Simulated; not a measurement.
# Al2Ru: a line through a two-coordinate scan, part 2 of 2

Aim: follow the energy of Al2Ru (I4/mmm, No. 139; 3 atoms in the cell) along one coordinate, total spin moment of the cell, held fixed, with the other held at volume per atom = 13.37 Å³.

DFT LDA, scalar-relativistic, plane waves, PAW. Earlier steps stand in the parts before.

## 10. Grid point (13.37 Å³, 1.312 μB)

input.yaml

```yaml
crystal:
  lattice:
    - [-1.5494602062, 1.5494602062, 4.1753146703]
    - [1.5494602062, -1.5494602062, 4.1753146703]
    - [1.5494602062, 1.5494602062, -4.1753146703]
  atoms:
    - { symbol: Al, position: [0.6590860915, 0.6590860915, 0.0] }
    - { symbol: Al, position: [0.3409139085, 0.3409139085, 0.0] }
    - { symbol: Ru, position: [0.0, 0.0, 0.0], spin: 1.312 }
basis:
  ecutwfc: 420
kpoints:
  mp_grid: { grid: [20, 20, 20] }
hamiltonian:
  xc: lda
  pseudopotentials: { kind: paw, paw: { folder: soft_1 } }
scf:
  occupations: { method: gaussian, width: 0.15 }
  lower_state_search: "off"
output:
  forces: true
  stress: true
  eigenvalues: true
  populations: true
magnetization:
  spin_polarized: true
  initial_magnetization: 1.3125
  spin_locking: { lock_magnetization: hard }
```

On the command line:

```
$ dft run input.yaml --threads 4 --pin off --max-ram 8192MiB --backend cpu --events-out ev --progress --plain --runs-dir out
```

Output, cut to the lines that bear on the results:

```text
Warning: <dir> the record states the generating functional pbe (its physics header spells it `PBE`), which answers neither for hamiltonian.xc's functional nor for the lda family's — results may be inconsistent (PPs are generated against a specific XC)
[...]
Warning: output.stress: scf.convergence.dr2_threshold = 1e-7 eV (the SCF's general default) is looser than the 3e-10 eV advised for a printed stress (1e-10 eV for each atom of the cell: 3). What an SCF threshold leaves in a stress goes as its square root, and in the free energy as the [...]
Warning: RAYON_NUM_THREADS=4 ignored (pool sized by the plan → 4); use --threads N
[...]
Pseudopotentials: kind: paw
Pseudopotential: Al, paw, valence charge 3, recommended cutoff 420 eV (normal), <dir>
Pseudopotential: Ru, paw, valence charge 16, recommended cutoff 420 eV (normal), <dir>
Functional definition: SPW92
[...]
Crystal: 3 atoms, lattice volume = 40.097 Å³
Basis set: ecut = 420 eV, 793 PW (Γ), FFT grids on a1+a3, a2+a3, a3
Bands: 16, of which v1, the nominal top of the filled ones, is band 11 counted from 1 (10 counted from 0)
Symmetry: 16 space group operations
[...]
Spin contamination: 0.0013 ħ² per cell (⟨S²⟩ above its minimum at these occupations)
Per-site moments (μB) at R_I (Å): [(0.09980925972049562, 1.057037483838379), (0.09980925972049565, 1.0570374838383791), (0.7657800107815325, 1.057037483838379)]
Free energy (F): -6785.212627 eV
[...]
E sigma→0 (E₀):  -6785.201672 eV
Entropy (-TS):   -0.021912 eV (-7.304 meV/atom)
Fermi energy:    14.293327 (↑ 15.406768, ↓ 13.179886) eV
[...]
--- Forces (eV/Å), atoms counted from 1 ---
  atom   1  Al    -0.00000000     0.00000000    -0.22442484
  atom   2  Al     0.00000000    -0.00000000     0.22442484
  atom   3  Ru    -0.00000000     0.00000000     0.00000000
[...]
--- Stress (GPa, compression-positive) ---
        7.392849       0.000000      -0.000000
        0.000000       7.392849       0.000000
       -0.000000      -0.000000       1.067724
  P = ⅓ Tr σ = 5.2845 GPa (52.845 kbar)
--- Band table (eV; the first three rows and the last of 1282) ---
  k-point 0 ↑: bands = ["-58.1904", "-28.3105", "-28.2559", "-28.2559", "2.9756", "8.5725", "10.2718", "12.0445", "12.0445", "12.1321", "13.2608", "16.5837", "18.6966", "20.2912", "20.2912", "20.2995"]
[...]
--- Löwdin populations: 3 sites ---
  site symbol       q [e]    m [muB]
     0     Al      2.9453     0.2387
     1     Al      2.9453     0.2387
     2     Ru     15.9663     0.8146
  spilling = 0.006507 (of n_electrons = 22.000000)
```

It took 13 s on 4 threads of Intel Xeon Platinum 8488C (Sapphire Rapids), shared host; peak memory 0.89 GiB.

## 11. The run at (13.37 Å³, 1.500 μB)

Edit input.yaml of step 10 so:

```diff
@@ -8,3 +8,3 @@
     - { symbol: Al, position: [0.3409139085, 0.3409139085, 0.0] }
-    - { symbol: Ru, position: [0.0, 0.0, 0.0], spin: 1.312 }
+    - { symbol: Ru, position: [0.0, 0.0, 0.0], spin: 1.5 }
 basis:
@@ -26,3 +26,3 @@
   spin_polarized: true
-  initial_magnetization: 1.3125
+  initial_magnetization: 1.5
   spin_locking: { lock_magnetization: hard }
```

On the command line:

```
$ dft run input.yaml --threads 4 --pin off --max-ram 8192MiB --backend cpu --events-out ev --progress --plain --runs-dir out
```

Output, cut to the lines that bear on the results:

```text
[...]
SCF converged after 9 iterations
Stability checked in part: among states of this total moment the steps that led to this state did not find it unstable. No probe was made; neither looks for a lower state of another moment (fixed_total_moment; see scf.lower_state_search)
an eigenvalue changed by more than its tolerance at an iteration that met the thresholds in force, so the SCF went on 1 time: the last check found none over its tolerance
Magnetization: 1.5000 μB (11.7500 up, 10.2500 down)
Absolute magnetization: 1.5000 μB (∫|ρ↑−ρ↓|, with the PAW one-centre terms)
Spin contamination: 0.0016 ħ² per cell (⟨S²⟩ above its minimum at these occupations)
Per-site moments (μB) at R_I (Å): [(0.11472917343434343, 1.057037483838379), (0.11472917343434363, 1.0570374838383791), (0.8778139338174252, 1.057037483838379)]
Free energy (F): -6784.990273 eV
[...]
E sigma→0 (E₀):  -6784.978366 eV
Entropy (-TS):   -0.023813 eV (-7.938 meV/atom)
Fermi energy:    14.403941 (↑ 15.660453, ↓ 13.147430) eV
[...]
--- Forces (eV/Å), atoms counted from 1 ---
  atom   1  Al    -0.00000000    -0.00000000    -0.19797355
  atom   2  Al     0.00000000    -0.00000000     0.19797355
  atom   3  Ru    -0.00000000     0.00000000     0.00000000
[...]
--- Stress (GPa, compression-positive) ---
        8.907044       0.000000      -0.000000
        0.000000       8.907044       0.000000
       -0.000000       0.000000       2.234780
  P = ⅓ Tr σ = 6.6830 GPa (66.830 kbar)
--- Band table (eV; the first three rows and the last of 1282) ---
  k-point 0 ↑: bands = ["-58.2435", "-28.3794", "-28.3044", "-28.3044", "2.9582", "8.5472", "10.2391", "11.9881", "11.9881", "12.1120", "13.2172", "16.5427", "18.6829", "20.2658", "20.2658", "20.2835"]
[...]
--- Löwdin populations: 3 sites ---
  site symbol       q [e]    m [muB]
     0     Al      2.9548     0.2713
     1     Al      2.9548     0.2713
     2     Ru     15.9474     0.9343
  spilling = 0.006505 (of n_electrons = 22.000000)
```

It took 11 s on 4 threads of Intel Xeon Platinum 8488C (Sapphire Rapids), shared host; peak memory 0.89 GiB.

## 12. What came out

The summary covers parts 1 to 2.

| total spin moment of the cell, held fixed (μB) | step | energy (meV/atom) | pressure (GPa) | absolute magnetic moment (μB per cell) | largest force on an atom (eV/Å) |
| --- | --- | --- | --- | --- | --- |
| 0.000 | 3 | 0 | 0.0 | 0.00 | 0.00 |
| 0.188 | 4 | 14 | 0.2 | 0.19 | 0.09 |
| 0.375 | 5 | 43 | 0.6 | 0.38 | 0.16 |
| 0.562 | 6 | 81 | 1.2 | 0.56 | 0.20 |
| 0.750 | 7 | 126 | 2.0 | 0.75 | 0.23 |
| 0.938 | 8 | 177 | 3.0 | 0.94 | 0.24 |
| 1.125 | 9 | 235 | 4.0 | 1.12 | 0.23 |
| 1.312 | 10 | 300 | 5.3 | 1.31 | 0.22 |
| 1.500 | 11 | 374 | 6.7 | 1.50 | 0.20 |

Energies count from the lowest point of the line.

In words: Along this line the energy keeps falling to 0.000 μB, the edge of the range. The highest point computed, at 1.500 μB, lies 374 meV/atom above the lowest. 
